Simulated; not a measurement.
# Rb(110) (Cmcm bulk, slab 9 Å thick): relaxation and tunnelling images


Program: an electronic-structure code. Level of theory: DFT LDA, scalar-relativistic, plane waves, PAW. These are calculated values, not measurements.

### Step 1. The starting structure

The structure is monoclinic, space group P2_1/m (No. 11). The conventional cell has a = 5.118 Å, b = 8.448 Å, c = 27.230 Å, α = 90.00°, β = 90.00°, γ = 90.00°.

As a file:

```cif
data_structure
_symmetry_space_group_name_H-M 'P 1'
_symmetry_Int_Tables_number 1
_cell_length_a 5.1184
_cell_length_b 8.4480
_cell_length_c 27.2296
_cell_angle_alpha 90.000
_cell_angle_beta 90.000
_cell_angle_gamma 90.000
_cell_volume 1177.41
loop_
_atom_site_label
_atom_site_type_symbol
_atom_site_fract_x
_atom_site_fract_y
_atom_site_fract_z
_atom_site_occupancy
Rb1 Rb 0.26643 0.25000 0.31216 1
Rb2 Rb 0.74992 0.75000 0.36406 1
Rb3 Rb 0.77461 0.25000 0.47405 1
Rb4 Rb 0.25810 0.75000 0.52595 1
Rb5 Rb 0.28279 0.25000 0.63594 1
Rb6 Rb 0.76628 0.75000 0.68784 1
```

Slab cut from the bulk at the bulk's listed lattice constants, lower half held.

### Step 2. Relaxing the atoms

Contents of input.yaml:

```yaml
crystal:
  lattice:
    - [5.11838505, 0.0, 0.0]
    - [0.0, 8.4480028, 0.0]
    - [0.0, 0.0, 27.2296128169]
  atoms:
    - { symbol: Rb, position: [0.26643434, 0.25, 0.3121601492] }
    - { symbol: Rb, position: [0.74992236, 0.75, 0.3640586305] }
    - { symbol: Rb, position: [0.77461269, 0.25, 0.4740507594] }
    - { symbol: Rb, position: [0.25810071, 0.75, 0.5259492406] }
    - { symbol: Rb, position: [0.28279104, 0.25, 0.6359413695] }
    - { symbol: Rb, position: [0.76627906, 0.75, 0.6878398508] }
basis:
  ecutwfc: 420.0
  fft_grid_basis: typed
kpoints:
  mp_grid: { grid: [5, 3, 1] }
hamiltonian:
  xc: lda
scf:
  occupations: { method: gaussian, width: 0.1 }
output:
  forces: true
  eigenvalues: true
efield:
  axis: 3
  dipole_correction: true
  ramp_width: 0.04
relax:
  adjacent_minimum: "off"
  f_tol: 0.04
  max_steps: 40
  constraints: [{ sites: [0, 1, 2] }]
```

The run is started by

```sh
$ dft run input.yaml --threads 1 --pin off --max-ram 2211MiB --backend cpu --events-out ev --progress --plain --runs-dir out
```

Output, cut to the lines that bear on the results:

```text
Warning: RAYON_NUM_THREADS=1 ignored (pool sized by the plan → 1); use --threads N
[...]
Pseudopotentials: kind: paw
Pseudopotential: Rb, paw, valence charge 9, recommended cutoff 420 eV (normal), Rb.paw
Functional definition: SPW92
[...]
Crystal: 6 atoms, lattice volume = 1177.412 Å³
Basis set: ecut = 420 eV, 23071 PW (Γ)
Bands: 33, of which v1, the nominal top of the filled ones, is band 27 counted from 1 (26 counted from 0)
Symmetry: 2 space group operations
k-points: 6 of 15 (time reversal used)
[...]
SCF iter   1: F=—  HF=-19023.890840 eV  |F-HF|=—  |Δ(HF+E_count)|=         —  Δρ=1.85e-3  dr2=6.96e-2  ethr=1.77e-3  p=0.000 e·Å  D=4.19e-14 V/Å  ΔV_dip=-0.00 eV  dr2_dipole=2.15e-7  V_vac-E_F(+/−)=2.48/2.48 eV  ⟨swp⟩=15.3  Hψ=1148  notcnv=0
[...]
relax step   1: F+E_penalty+E_count = -19023.88086442 eV  Δ(F+E_penalty+E_count) = +0.000e0 eV  max|allowed force component| = 8.650e-2 eV/Å  Δτ_max = 0.0000 Å  (6 SCF iters, dr2 threshold 4.00e-5 eV, accepted)
[...]
relax step   6: F+E_penalty+E_count = -19023.92801037 eV  Δ(F+E_penalty+E_count) = -3.775e-3 eV  max|allowed force component| = 5.509e-3 eV/Å  Δτ_max = 0.1939 Å  (7 SCF iters, accepted)
[...]
relax step   7: F+E_penalty+E_count = -19023.92825077 eV  Δ(F+E_penalty+E_count) = -2.404e-4 eV  max|allowed force component| = 2.140e-4 eV/Å  Δτ_max = 0.0648 Å  (6 SCF iters, accepted)
SCF converged after 6 iterations
Free energy (F): -19023.928251 eV
[...]
E sigma→0 (E₀):  -19023.910830 eV
Entropy (-TS):   -0.034841 eV (-5.807 meV/atom)
Fermi energy:    -0.464029 eV
Dipole field:    D = -0.000487 V/Å  (p = -0.003171 e·Å, saw-weighted, corrected)
Work function:   Φ+ = 2.4504 eV   Φ− = 2.4371 eV
Levels:          The Fermi level and band energies are counted from a zero that moves with the ramp; work functions are not
[...]
--- Forces (eV/Å), atoms counted from 1 ---
  atom   1  Rb    -0.00392131     0.00000000     0.08663084
  atom   2  Rb     0.00908094     0.00000000    -0.03297804
  atom   3  Rb    -0.00496762     0.00000000    -0.05394322
  atom   4  Rb    -0.00006111     0.00000000     0.00000379
  atom   5  Rb     0.00004868     0.00000000     0.00004130
  atom   6  Rb    -0.00018108     0.00000000     0.00021404
[...]
--- Band table (eV; the first three rows and the last of 6) ---
[...]
--- Relaxed structure (7 steps of the walk, 7 accepted, 0 SCFs on fresh bases) ---
  F+E_penalty+E_count = -19023.92825077 eV   max|allowed force component| = 2.140e-4 eV/Å
  atoms:
    - { symbol: Rb, position: [0.26643434, 0.25, 0.3121601492] }
    - { symbol: Rb, position: [0.7499223599999999, 0.75, 0.3640586304999999] }
    - { symbol: Rb, position: [0.7746126899999999, 0.25, 0.4740507594] }
    - { symbol: Rb, position: [0.2643024922587263, 0.75, 0.5103224125122258] }
    - { symbol: Rb, position: [0.2713812447491054, 0.25, 0.6235385845830616] }
    - { symbol: Rb, position: [0.7683204446183242, 0.75, 0.6544877225415321] }
```

Wall time 4.6 min (1 thread of Arm Neoverse N1, shared host); peak memory 0.77 GiB.

The steps of the relaxation:

```
step  E - E(step 1) (eV/cell)  largest force component (eV/Å)
   1                   0.0000                          0.0865
   2                  -0.0074                          0.0812
   3                  -0.0231                          0.0568
   4                  -0.0351                          0.0376
   5                  -0.0434                          0.0217
   6                  -0.0471                          0.0055
   7                  -0.0474                          0.0002
```

Step 1 is the start.

A dipole layer in the vacuum cancels the field that periodic copies would set up if the slab's two faces differ.

Atoms 1, 2, 3, counted from 1, stay fixed.

This gives work function 2.45 eV.

(Continued in part 2 of 2.)
